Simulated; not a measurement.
# GeSb4Te4: F on a Te site, part 3 of 4

What does F on a Te site do to the electrons of GeSb4Te4 (P-3m1 host)? The defect is relaxed in a supercell and its densities are compared with the perfect crystal's.

DFT PBE, scalar-relativistic, plane waves, PAW. The steps go on from the part before.

## 4. The neutral defect

Contents of input.yaml:

```yaml
crystal:
  lattice:
    - [8.668499, 0.0, 0.0]
    - [-4.334249, 7.50714, 0.0]
    - [0.0, 0.0, 17.367316]
  atoms:
    - { symbol: Ge, position: [-0.0051387833, -0.0215778157, -0.0002940564], spin: 0.2 }
    - { symbol: Ge, position: [0.0157768528, 0.4850423912, -0.0093877078], spin: 0.2 }
    - { symbol: Ge, position: [0.5020642572, -0.0010909486, -0.0022718749] }
    - { symbol: Ge, position: [0.5220167629, 0.5054880109, -0.0003096714], spin: 0.2 }
    - { symbol: Sb, position: [0.1665752404, 0.3340110062, 0.5444169651] }
    - { symbol: Sb, position: [0.1667250651, 0.8356273404, 0.5457045243] }
    - { symbol: Sb, position: [0.6648929387, 0.3337982028, 0.5456934668] }
    - { symbol: Sb, position: [0.6640449954, 0.8364626032, 0.5481765956] }
    - { symbol: Sb, position: [0.332553383, 0.1679521039, 0.4556395454] }
    - { symbol: Sb, position: [0.3335481397, 0.6680242881, 0.4568360587] }
    - { symbol: Sb, position: [0.8325182401, 0.1669869475, 0.4568595731] }
    - { symbol: Sb, position: [0.8312466291, 0.6692821537, 0.4583098381] }
    - { symbol: Sb, position: [0.3134351251, 0.187165074, 0.798527862] }
    - { symbol: Sb, position: [0.3376962675, 0.6575690558, 0.7832237768] }
    - { symbol: Sb, position: [0.8429367598, 0.1628587796, 0.7832172321] }
    - { symbol: Sb, position: [0.8376539334, 0.6630458885, 0.7870974206] }
    - { symbol: Sb, position: [0.1683234485, 0.332353784, 0.209520487] }
    - { symbol: Sb, position: [0.1781547371, 0.83619561, 0.2125859092] }
    - { symbol: Sb, position: [0.6642714241, 0.3223497065, 0.212516519] }
    - { symbol: Sb, position: [0.6707363151, 0.8298083125, 0.2069965106] }
    - { symbol: F, position: [0.1179208698, 0.3826840536, 0.9298570119], spin: 0.2 }
    - { symbol: Te, position: [0.1689461334, 0.8365576496, 0.9006339234] }
    - { symbol: Te, position: [0.6640467891, 0.331621137, 0.9006232482] }
    - { symbol: Te, position: [0.6680188486, 0.8326446016, 0.9003842733] }
    - { symbol: Te, position: [0.3333898553, 0.1672909646, 0.0947470936] }
    - { symbol: Te, position: [0.3346832819, 0.6683509016, 0.0954053522] }
    - { symbol: Te, position: [0.8322562187, 0.1659325808, 0.0954049383] }
    - { symbol: Te, position: [0.8304788125, 0.6699201975, 0.0930836961] }
    - { symbol: Te, position: [0.0048546891, -0.0029937611, 0.6875376471] }
    - { symbol: Te, position: [0.0020760536, 0.4984567176, 0.6863605841] }
    - { symbol: Te, position: [0.5015661537, -0.0010891702, 0.696239358] }
    - { symbol: Te, position: [0.5035973507, 0.4957054593, 0.6875388682] }
    - { symbol: Te, position: [0.0007273107, 0.0007897245, 0.3078128326] }
    - { symbol: Te, position: [-1.06193e-05, 0.5005300433, 0.3084710431] }
    - { symbol: Te, position: [0.5022169972, -0.001691679, 0.3106854555] }
    - { symbol: Te, position: [0.4998025479, 0.4998622482, 0.3078127859] }
magnetization:
  spin_polarized: true
basis:
  ecutwfc: 420
  fft_grid_basis: typed
kpoints:
  mp_grid: { grid: [3, 3, 1] }
hamiltonian:
  xc: pbe
  pseudopotentials: { kind: paw }
scf:
  occupations: { method: gaussian, width: 0.05 }
output:
  forces: true
  stress: false
  eigenvalues: true
  bader: true
  write_density: true
  volumetric_format: npy
  populations: true
```

Command:

```console
$ dft run input.yaml --threads 8 --pin off --max-ram 16384MiB --backend cpu --events-out ev --progress --plain --runs-dir out
```

The program printed, shortened:

```text
Warning: RAYON_NUM_THREADS=8 ignored (pool sized by the plan → 8); use --threads N
[...]
Pseudopotentials: kind: paw
Pseudopotential: Ge, paw, valence charge 14, recommended cutoff 420 eV (normal), Ge.paw
Pseudopotential: Sb, paw, valence charge 15, recommended cutoff 420 eV (normal), Sb.paw
Pseudopotential: F, paw, valence charge 7, recommended cutoff 420 eV (normal), F.paw
Pseudopotential: Te, paw, valence charge 16, recommended cutoff 420 eV (normal), Te.paw
Functional definition: PBE
[...]
Crystal: 36 atoms, lattice volume = 1130.189 Å³
[...]
WARN: the starting moments were not kept: the SCF closed with an absolute magnetisation of 4.1e-4 μB, where they sum to 0.8 μB in size (4 sites). That is at most 0.1 of that sum. Measured as dr2_m measures the in/out step, that magnetisation stands 2.1e-9 eV from none, at or under the [...]
    22     Te     -0.4436     0.0000     0.0000
    23     Te     -0.4422     0.0000     0.0000
    24     Te     -0.4357     0.0000     0.0000
    25     Te     -0.4389     0.0000     0.0000
    26     Te     -0.4388     0.0000     0.0000
    27     Te     -0.4225     0.0000     0.0000
    28     Te     -0.3209     0.0000     0.0000
    29     Te     -0.3208     0.0000     0.0000
    30     Te     -0.2734     0.0000     0.0001
    31     Te     -0.3210     0.0000     0.0000
    32     Te     -0.3366     0.0000     0.0000
    33     Te     -0.3291     0.0000     0.0000
    34     Te     -0.3083     0.0000     0.0000
    35     Te     -0.3365     0.0000     0.0000
  estimated error of the sums over rays = 4.7e-4 e
```

Run time: 7.2 min. Hardware: 8 threads of Arm Neoverse N1, shared host; peak memory 12 GiB.

Density of the defect cell less that of the perfect one in a lattice plane of the grid's cell (edges 8.67 and 17.37 Å, at 0.322 of the third edge), which holds Sb and Te.

Ten even steps from ' ' (-15.65 e/Å³) to '@' (3.29 e/Å³):
```
%%@@%%%%%%%%%%%%%%%%%%%%
%%##  ##%%%%%%%%%%%%%%%%
%%%%##%%%%%%%%%%%%%%%%%%
%%%%%%%%%%%%%%%%%%%%%%%%
%%%%%%%%%%%%%%%%%%%%%%%%
%%%%%%%%%%%%%%%%%%%%%%%%
%%%%%%%%%%%%%%%%%%%%%%%%
%%%%%%%%%%%%%%%%%%%%%%%%
%%%%%%%%%%%%%%%%%%%%%%%%
%%%%%%%%%%%%%%%%%%%%%%%%
%%%%%%%%%%%%%%%%%%%%%%%%
%%%%%%%%%%%%%%%%%%%%%%%%
%%%%%%%%%%%%%%%%%%%%%%%%
%%%%%%%%%%%%%%%%%%%%%%%%
%%%%##%%%%%%%%%%%%%%%%%%
%%%%@@%%%%%%%%%%@@%%%%%%
%%%%%%%%%%%%%%%%%%%%%%%%
%%%%%%%%%%%%%%%%%%%%%%%%
%%%%%%%%%%%%%%%%%%%%%%%%
%%%%%%%%%%%%%%%%%%%%%%%%
```
Columns run along the first of these edges and rows up along the second, over one cell in 12 and 20 even steps from the bottom left corner. Atoms in the plane (fractional): Sb at (0.17, 0.54), Sb at (0.66, 0.55), Sb at (0.17, 0.21), Sb at (0.66, 0.21), Te at (0.66, 0.90).

## 5. Energy-resolved densities of the defect cell

Edit input.yaml of step 4 so:

```diff
@@ -6,6 +6,6 @@
   atoms:
-    - { symbol: Ge, position: [-0.0051387833, -0.0215778157, -0.0002940564], spin: 0.2 }
-    - { symbol: Ge, position: [0.0157768528, 0.4850423912, -0.0093877078], spin: 0.2 }
+    - { symbol: Ge, position: [-0.0051387833, -0.0215778157, -0.0002940564] }
+    - { symbol: Ge, position: [0.0157768528, 0.4850423912, -0.0093877078] }
     - { symbol: Ge, position: [0.5020642572, -0.0010909486, -0.0022718749] }
-    - { symbol: Ge, position: [0.5220167629, 0.5054880109, -0.0003096714], spin: 0.2 }
+    - { symbol: Ge, position: [0.5220167629, 0.5054880109, -0.0003096714] }
     - { symbol: Sb, position: [0.1665752404, 0.3340110062, 0.5444169651] }
@@ -26,3 +26,3 @@
     - { symbol: Sb, position: [0.6707363151, 0.8298083125, 0.2069965106] }
-    - { symbol: F, position: [0.1179208698, 0.3826840536, 0.9298570119], spin: 0.2 }
+    - { symbol: F, position: [0.1179208698, 0.3826840536, 0.9298570119] }
     - { symbol: Te, position: [0.1689461334, 0.8365576496, 0.9006339234] }
@@ -54,2 +54,3 @@
   occupations: { method: gaussian, width: 0.05 }
+  n_extra_bands: 14
 output:
@@ -58,5 +59,20 @@
   eigenvalues: true
-  bader: true
-  write_density: true
+  bader: false
+  write_density: false
   volumetric_format: npy
   populations: true
+  band_densities:
+    - { e_range: [-0.25, 0.25] }
+    - { e_range: [-1.2, 0.0] }
+    - { e_range: [0.0, 1.2] }
+  dos:
+    e_range: [-30, 8]
+    de: 0.02
+    method: { smearing: { sigma: 0.03, scheme: gaussian } }
+    projected: { site_lists: { F: [F], Ge: [Ge], Sb: [Sb], Te: [Te] } }
+checkpoint:
+  read: start.run
+  write: ck
+  compress: false
+  write_wavefunctions: false
+  write_every: 100000
```

Command:

```console
$ dft run input.yaml --threads 8 --pin off --max-ram 16384MiB --backend cpu --events-out ev --progress --plain --runs-dir out
```

The program printed, shortened:

```text
Warning: checkpoint.read: spin seed differs: saved e3ae20971f40…, current 3be25e9ed831…; the loaded state replaces the seed-built initial guess (but the starting_ns of a DFT+U solve that opens without the state's occupation matrices), so the run may converge into the producing seed's [...]
Warning: RAYON_NUM_THREADS=8 ignored (pool sized by the plan → 8); use --threads N
scf.n_extra_bands = 14 over 272 filled bands (N_el = 543.0): the run solves 286 bands
[...]
Pseudopotentials: kind: paw
Pseudopotential: Ge, paw, valence charge 14, recommended cutoff 420 eV (normal), Ge.paw
[...]
    28     Te     16.0219     0.0000
    29     Te     16.0295     0.0000
    30     Te     16.0333     0.0001
    31     Te     16.0220     0.0000
    32     Te     16.0689    -0.0000
    33     Te     16.0592    -0.0000
    34     Te     16.0257     0.0000
    35     Te     16.0688    -0.0000
  spilling = 0.002392 (of n_electrons = 543.000000)
--- Band densities, each state counted as filled ---
  window                                       electrons  max residual (eV)  cut levels
  e_range: [-0.25, 0.25]             1.222222 + 1.222222             2.7e-6           0
  e_range: [-1.2, 0]                 6.000000 + 6.000000             3.0e-6           0
  e_range: [0, 1.2]                14.222222 + 14.222222             4.1e-6           0
```

Run time: 8.8 min. Hardware: 8 threads of Arm Neoverse N1, shared host; peak memory 14 GiB.

A state near the Fermi level.

The state is spread through the supercell, as for a shallow or band-like state: about 25 % lies on the atoms within 3.2 Å of the site, which are 20 % of all atoms. Its character is Sb 5p (50 %), Te 5p (30 %) and Ge 4p (10 %). The perfect supercell's gap is 0.1 eV at this level.

[end of part 3 of 4]
